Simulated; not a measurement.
Cu3O2:

```
Cu O
1.0
    -2.02298    2.02298    3.67362
     2.02298   -2.02298    3.67362
     2.02298    2.02298   -3.67362
Cu O
3 2
Cartesian
  0.0000 0.0000 0.0000
  0.0000 2.0230 1.8368
  2.0230 0.0000 1.8368
  0.0000 2.0230 0.0000
  2.0230 0.0000 0.0000
```

The cell comes from a database or a generator and needn't be the stable form of this composition.

Program: an electronic-structure code. Alike in all runs: task projected density of states; potentials or basis built-in PAW; no spin polarisation; cell as given; k mesh 9 × 9 × 9; smearing fermi-dirac 0.05 eV.

Question: Order these runs on this cell by their pressure, lowest first.
A. level LDA; cutoff (eV) 420
B. level r2SCAN; cutoff (eV) 500
C. level PBEsol; cutoff (eV) 420
D. level PBE; cutoff (eV) 420
E. level RPBE; cutoff (eV) 420

Answer: A (-11.8 GPa), C (-6.2 GPa), B (-4.6 GPa), D (0.7 GPa), E (5.4 GPa).

Caveats: an odd number of electrons without spin polarisation forces a metal; a magnetic or distorted state may lie lower; the run has no spin polarisation; semilocal functionals often make such compounds metallic where correlation or magnetic order opens a gap, which also shifts bond lengths; the density of states is complete only up to the lowest level of the last band computed; the PAW data sets come from PBE, with cores solved anew for the run's functional, which leaves a small shift of forces and pressure (some runs).

Timing: 5 timed runs behind this (inputs of 5 atoms) needed 22 to 50 s of wall time each (median 23 s), on 2 threads of Arm Neoverse V1. Launch command: `dft run input.yaml --threads 2 --pin off --max-ram 5632MiB --backend cpu --events-out ev --progress --plain --runs-dir out`. The hosts were shared with other jobs. The program was a development build.
